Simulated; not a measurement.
# CaWO3 under changes of volume

One of the cells (13.850 Å³/atom); the others are scaled copies at fixed shape and fractional positions:

```xyz
5
Lattice="2.9798 -2.8155 0.0000 2.9798 2.8155 0.0000 -0.1091 0.0000 4.1272" Properties=species:S:1:pos:R:3 pbc="T T T"
W     5.6908    0.0000    4.0957
Ca    3.2279    0.0000    2.0647
O     4.0886    1.3214    4.0516
O     4.0886   -1.3214    4.0516
O     5.5996    0.0000    2.0199
```

The cell comes from a database or a generator and needn't be the stable form of this composition.

```yaml
Program: an electronic-structure code
Functional: PBE
Potentials_or_basis: built-in PAW
Cutoff: "420 eV (not typed: the program's choice for these potentials)"
k_mesh: 7 × 7 × 7
Occupations: fermi-dirac, width 0.05 eV
Spin: no spin polarisation
```

| volume (Å³/atom) | energy over the lowest point (meV/atom) | pressure (GPa) | largest force (eV/Å) |
| --- | --- | --- | --- |
| 13.019 | 0.00 | -3.9 | 1.215 |
| 13.296 | ? | ? | ? |
| 13.573 | 25.28 | -10.5 | 1.161 |
| 13.850 | 45.84 | -13.2 | 1.132 |
| 14.127 | 70.89 | -15.7 | 1.103 |
| 14.404 | 99.93 | -17.8 | 1.074 |
| 14.681 | 132.53 | -19.7 | 1.044 |

Q: What does the run at 13.296 Å³/atom give?

A: Energy over the lowest point 9.77 meV/atom; pressure -7.3 GPa; largest force 1.188 eV/Å.

Worked out: A Birch-Murnaghan fit of order 3 (a polynomial in V^(-2/3)) to the other rows has its minimum at 12.74 Å³/atom, just outside them, with B0 = V·E''(V) = 192 GPa and B' = 4.5 at fixed shape and positions, which overstates the stiffness. It gives 9.79 meV/atom at 13.296 Å³/atom, against the run's 9.77, and -dE/dV = -7.4 GPa, against -7.3.

Energies are extrapolated to zero smearing.

Caveats: forces of over 1 eV/Å show positions far from the minimum, so gaps and moduli don't describe the material at rest.

Cost: 7 timed runs behind this (PBE single point; inputs of 5 atoms) needed 9.2 to 13 s of wall time each (median 10 s), on 2 threads of Arm Neoverse V1. Launch command: `dft run input.yaml --threads 2 --pin off --max-ram 5120MiB --backend cpu --events-out ev --progress --plain --runs-dir out`. The hosts were shared with other jobs. The program was a development build.
